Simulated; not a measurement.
**CsGeI3: structure and electronic properties**

This session takes CsGeI3 and sets out to find the equilibrium cell, see whether it has a gap, which orbitals make up the states near it and how charge is shared and locate the band edges and the effective masses.

Method: DFT r2SCAN, scalar-relativistic, plane waves, PAW.

## Step 1: The structure to begin with

The structure is trigonal, space group R3m (No. 160). Conventional cell: a = 8.358 Å, b = 8.358 Å, c = 10.610 Å, α = 90.00°, β = 90.00°, γ = 120.00°. Cs (site symmetry 3m) is surrounded by 12 I at 4.18 to 4.31 Å. Ge (site symmetry 3m) has 3 I at 2.75 Å as nearest neighbours. I (site symmetry m) is surrounded by 1 Ge at 2.75 Å.

As a file:

```cif
data_structure
_symmetry_space_group_name_H-M 'P 1'
_symmetry_Int_Tables_number 1
_cell_length_a 5.9828
_cell_length_b 5.9828
_cell_length_c 5.9828
_cell_angle_alpha 88.616
_cell_angle_beta 88.616
_cell_angle_gamma 88.616
_cell_volume 213.96
loop_
_atom_site_label
_atom_site_type_symbol
_atom_site_fract_x
_atom_site_fract_y
_atom_site_fract_z
_atom_site_occupancy
Cs1 Cs 0.01000 0.01000 0.01000 1
Ge1 Ge 0.53943 0.53943 0.53943 1
I1 I 0.50693 0.99874 0.50693 1
I2 I 0.50693 0.50693 0.99874 1
I3 I 0.99874 0.50693 0.50693 1
```

The structure comes from the Crystallography Open Database.

## Step 2: Probe: one point at the start

input.yaml reads:

```yaml
crystal:
  lattice:
    - [4.1790992358, 2.4128040687, 3.5366]
    - [-4.1790992358, 2.4128040687, 3.5366]
    - [0.0, -4.8256081375, 3.5366]
  atoms:
    - { symbol: Cs, position: [0.01, 0.01, 0.01] }
    - { symbol: Ge, position: [0.53943, 0.53943, 0.53943] }
    - { symbol: I, position: [0.50693, 0.99874, 0.50693] }
    - { symbol: I, position: [0.50693, 0.50693, 0.99874] }
    - { symbol: I, position: [0.99874, 0.50693, 0.50693] }
basis:
  ecutwfc: 500
kpoints:
  mp_grid: { grid: [3, 3, 3] }
hamiltonian:
  xc: r2scan
scf:
  occupations: { method: gaussian, width: 0.1 }
output:
  forces: true
  stress: true
  eigenvalues: true
```

The run is started by

```sh
$ dft run input.yaml --threads 1 --pin off --max-ram 2560MiB --backend cpu --events-out ev --progress --plain --runs-dir out
```

Standard output:

```text
Warning: RAYON_NUM_THREADS=1 ignored (pool sized by the plan → 1); use --threads N
Engine: dft, aarch64-unknown-linux-gnu
Pseudopotentials: kind: paw
Pseudopotential: Cs, paw, valence charge 9, recommended cutoff 500 eV (meta_gga), Cs.paw
Pseudopotential: Ge, paw, valence charge 14, recommended cutoff 500 eV (meta_gga), Ge.paw
Pseudopotential: I, paw, valence charge 17, recommended cutoff 500 eV (meta_gga), I.paw
Functional definition: r2SCAN
  parameter k0 = 0.174
  parameter k1 = 0.065
  parameter a1 = 4.9479
  exchange = r2scan_x(k0 = k0, k1 = k1, a1 = a1)
  correlation = r2scan_c
Crystal: 5 atoms, lattice volume = 213.965 Å³
Basis set: ecut = 500 eV, 5431 PW (Γ), exchange–correlation on 180×180×180 points (64 copies of the dense FFT grid, shifted against one another)
Bands: 45, of which v1, the nominal top of the filled ones, is band 37 counted from 1 (36 counted from 0)
Symmetry: 6 space group operations
Space group: R3m (ITA 160), of the structure as read, at distance tolerance 6.0e-5 Å
k-points: 6 of 27 (time reversal used)
Non-local potential: Cs, projectors of the file, l = 0: 3, l = 1: 2, l = 2: 2, l = 3: 2
Non-local potential: Ge, projectors of the file, l = 0: 2, l = 1: 2, l = 2: 3, l = 3: 1
Non-local potential: I, projectors of the file, l = 0: 2, l = 1: 2, l = 2: 2, l = 3: 2
PAW form: soft (Blöchl's): semilocal exchange-correlation on the pseudo side does not see the compensation charge
PAW frozen core: Cs, regenerated for the run's functional (the file was generated under x = pbe(κ = 0.804, μ = 0.2195149727645171), c = pbe(β = 0.06672455060314922))
PAW frozen core: Ge, regenerated for the run's functional (the file was generated under x = pbe(κ = 0.804, μ = 0.2195149727645171), c = pbe(β = 0.06672455060314922))
PAW frozen core: I, regenerated for the run's functional (the file was generated under x = pbe(κ = 0.804, μ = 0.2195149727645171), c = pbe(β = 0.06672455060314922))
PAW one-centre angular grid: Cs, 302 points (default); XC on 160 Gauss nodes
PAW one-centre angular grid: Ge, 590 points (default); XC on 160 Gauss nodes
PAW one-centre angular grid: I, 590 points (default); XC on 160 Gauss nodes
Initial density: superposition of atomic densities (neutral atoms: chi_scale 0, normalization atom), corrected by the library's trained network
Initial wavefunctions: pseudopotential atomic-orbital guess
Functional: x = r2scan, c = r2scan; τ floored in thin density (d = 2e-4 eV/Å³)
SCF iter   1: F=—  HF=-32577.700422 eV  |F-HF|=—  |Δ(HF+E_count)|=         —  Δρ=3.26e-3  dr2=2.15e-2  dr2_τ=3.02e-3  ethr=1.77e-3  ⟨swp⟩=11.2  Hψ=1299  notcnv=0
preconditioner: auto → Resta (q_TF=auto, 2.286 Å⁻¹)  ε∞=2.9  [insulator: Δε(μ)=3.237 eV  Ē_g=10.507 eV  σ=0.100 eV  W_gap=1.00  n_scr=32 (ndim 8)  ℏωp=14.4 eV  f_vac=0.098  D(μ)=0.00/eV (n_scr^D=0)  ε∞_Penn≈2.9]
SCF iter   2: F=—  HF=-32577.711900 eV  |F-HF|=—  |Δ(HF+E_count)|=   1.15e-2  Δρ=1.29e-3  dr2=3.48e-3  dr2_τ=1.01e-4  ethr=2.90e-5  ⟨swp⟩=2.5  Hψ=502  notcnv=0  defer=8
SCF iter   3: F=—  HF=-32577.711688 eV  |F-HF|=—  |Δ(HF+E_count)|=   2.12e-4  Δρ=5.29e-4  dr2=3.88e-4  dr2_τ=3.10e-5  ethr=4.70e-6  ⟨swp⟩=3.5  Hψ=488  notcnv=0  defer=2
automatic band count: iteration 3 solves 44 bands in place of 45: the levels show a gap, and the empty bands left out lie too high to hold charge; the band table lists the bands solved (type scf.n_extra_bands for more)
SCF iter   4: F=—  HF=-32577.711759 eV  |F-HF|=—  |Δ(HF+E_count)|=   7.10e-5  Δρ=1.66e-4  dr2=4.49e-5  dr2_τ=3.76e-6  ethr=5.24e-7  ⟨swp⟩=2.0  Hψ=388  notcnv=0  defer=2
SCF iter   5: F=—  HF=-32577.711759 eV  |F-HF|=—  |Δ(HF+E_count)|=   1.17e-7  Δρ=3.45e-5  dr2=3.09e-6  dr2_τ=8.40e-8  ethr=6.07e-8  ⟨swp⟩=2.0  Hψ=374  notcnv=0  defer=2
SCF iter   6: F=—  HF=-32577.711761 eV  |F-HF|=—  |Δ(HF+E_count)|=   1.62e-6  Δρ=1.26e-5  dr2=4.68e-7  dr2_τ=1.36e-8  ethr=4.18e-9  ⟨swp⟩=2.0  Hψ=484  notcnv=0  defer=2
SCF iter   7: F=-32577.711761 eV  HF=-32577.711761 eV  |F-HF|=2.14e-8  |Δ(HF+E_count)|=   4.18e-8  Δρ=2.93e-6  dr2=1.88e-8  dr2_τ=8.86e-10  ethr=1.35e-10  ⟨swp⟩=9.2  Hψ=1175  notcnv=0
SCF 1 converged in 7 iterations: F = -32577.711761 eV  dr2 = 1.88e-8
SCF converged after 7 iterations
Free energy (F): -32577.711761 eV
Harris-Foulkes:  -32577.711761 eV  (|F-HF|=2.14e-8)
Internal energy: -32577.711761 eV  (E = F + TS)
E sigma→0 (E₀):  -32577.711761 eV
Fermi energy:    5.601946 eV
--- Per-component energies (eV) ---
  E_band       = -1487.865380
  E_kinetic    = 816.079427
  E_local      = -10114.519253  (includes V_loc(G=0)·N_el)
  E_nonlocal   = 171.877363
  E_hartree    = 4921.972038
  E_xc         = -593.731404
  E_vxc        = -623.989128  (∫ρ·V_xc dr)
  E_paw        = -21637.409395  (= ΣΔE_a)
  E_vpaw       = -1616.595271  (= ΣTr[D̂ρ^β])
  E_aug_tail   = -0.000085  (compensation charges beyond the density's cutoff)
  E_vtau       = 35.341123  (kinetic-family band-sum trace: ∫τ·v_τ [+ j·A + Jᵃ·Aᵃ] dr)
  E_ewald      = -6141.163725
  E_core_change = -0.816728  (= ΣΔE_core)
  E_smearing   = -0.000000  (= −TS)
  E_closure    = 0.000000  (closes the sum)
  Σ components = -32577.711761   (vs F -32577.711761, Δ=0.00e0)
--- Forces (eV/Å), atoms counted from 1 ---
  atom   1  Cs     0.00000000     0.00000000    -0.00131797
  atom   2  Ge     0.00000000     0.00000000    -0.20367574
  atom   3  I     -0.09663469     0.05579206     0.06831057
  atom   4  I     -0.00000000    -0.11158413     0.06831057
  atom   5  I      0.09663469     0.05579206     0.06831057
  max |Σ_I F_I| component: 6.20e-5 eV/Å
--- Stress (GPa, compression-positive) ---
        0.226415      -0.000000       0.000000
       -0.000000       0.226415       0.000000
        0.000000       0.000000       0.013502
  P = ⅓ Tr σ = 0.1554 GPa (1.554 kbar)
--- Band table (eV; the first three rows and the last of 6) ---
  k-point 0: bands = ["-40.7557", "-40.7550", "-40.7550", "-40.7063", "-40.7058", "-40.7058", "-40.7048", "-40.7048", "-40.7044", "-40.5723", "-40.5722", "-40.5722", "-40.5711", "-40.5711", "-40.5706", "-20.4599", "-20.4599", "-20.4420", "-20.4420", "-20.4342", "-17.1676", "-8.5711", "-7.5095", "-7.5095", "-3.6340", "-3.6340", "-3.6332", "-2.1231", "0.4837", "0.4837", "0.8616", "3.0156", "3.0156", "3.1703", "3.3352", "3.3465", "3.3465", "8.5104", "8.8710", "8.9749", "8.9749", "9.3005", "9.3005", "10.6008"]
  k-point 1: bands = ["-40.7555", "-40.7551", "-40.7550", "-40.7061", "-40.7057", "-40.7056", "-40.7051", "-40.7049", "-40.7045", "-40.5723", "-40.5722", "-40.5722", "-40.5711", "-40.5710", "-40.5707", "-20.4599", "-20.4598", "-20.4420", "-20.4420", "-20.4342", "-17.1669", "-8.4180", "-7.6973", "-7.5057", "-3.6236", "-3.6235", "-3.6083", "-2.5801", "0.5729", "0.5782", "1.9890", "2.8128", "2.8534", "2.9741", "3.0858", "3.2258", "3.4594", "7.7591", "9.3367", "9.6194", "9.7365", "9.8938", "10.1325", "10.2801"]
  k-point 2: bands = ["-40.7554", "-40.7551", "-40.7551", "-40.7060", "-40.7056", "-40.7056", "-40.7050", "-40.7050", "-40.7046", "-40.5723", "-40.5722", "-40.5722", "-40.5710", "-40.5710", "-40.5708", "-20.4598", "-20.4597", "-20.4420", "-20.4420", "-20.4342", "-17.1662", "-8.2673", "-7.7066", "-7.6393", "-3.6248", "-3.6244", "-3.6129", "-3.0770", "0.6434", "1.7510", "1.7957", "2.5276", "2.7907", "2.8644", "3.0637", "3.6062", "3.7366", "7.6083", "7.6796", "9.8559", "10.0783", "10.3248", "10.5216", "10.8835"]
  k-point 5: bands = ["-40.7553", "-40.7551", "-40.7551", "-40.7058", "-40.7056", "-40.7055", "-40.7051", "-40.7050", "-40.7048", "-40.5723", "-40.5722", "-40.5722", "-40.5710", "-40.5709", "-40.5708", "-20.4597", "-20.4597", "-20.4420", "-20.4420", "-20.4342", "-17.1656", "-8.1155", "-7.7481", "-7.6973", "-3.6658", "-3.6459", "-3.6432", "-3.5439", "1.5449", "1.8694", "2.0062", "2.2537", "2.2851", "3.4294", "3.5389", "3.6143", "3.9813", "7.2226", "7.5113", "7.8208", "9.6595", "10.2787", "10.3147", "10.6679"]
```


From the probe: pressure 0.2 GPa, largest force 0.20 eV/Å, gap on this mesh 3.24 eV. By this gap the next run takes a mesh of 6×6×6 and a smearing of 0.02 eV.

(Continued in part 2 of 4.)

Timing: 7 of the runs behind this (inputs of 5 atoms) took 13 s to 7.6 min of wall time each (median 2.2 min), on one thread of Arm Neoverse V2. Of these: r2SCAN single point (2 runs), 13 s to 5.4 min each; r2SCAN cell relaxation (2 runs), 2.2 to 7.6 min each. Each time covers all that its run computed. The hosts were shared, so the times are rough. The program was a development build.
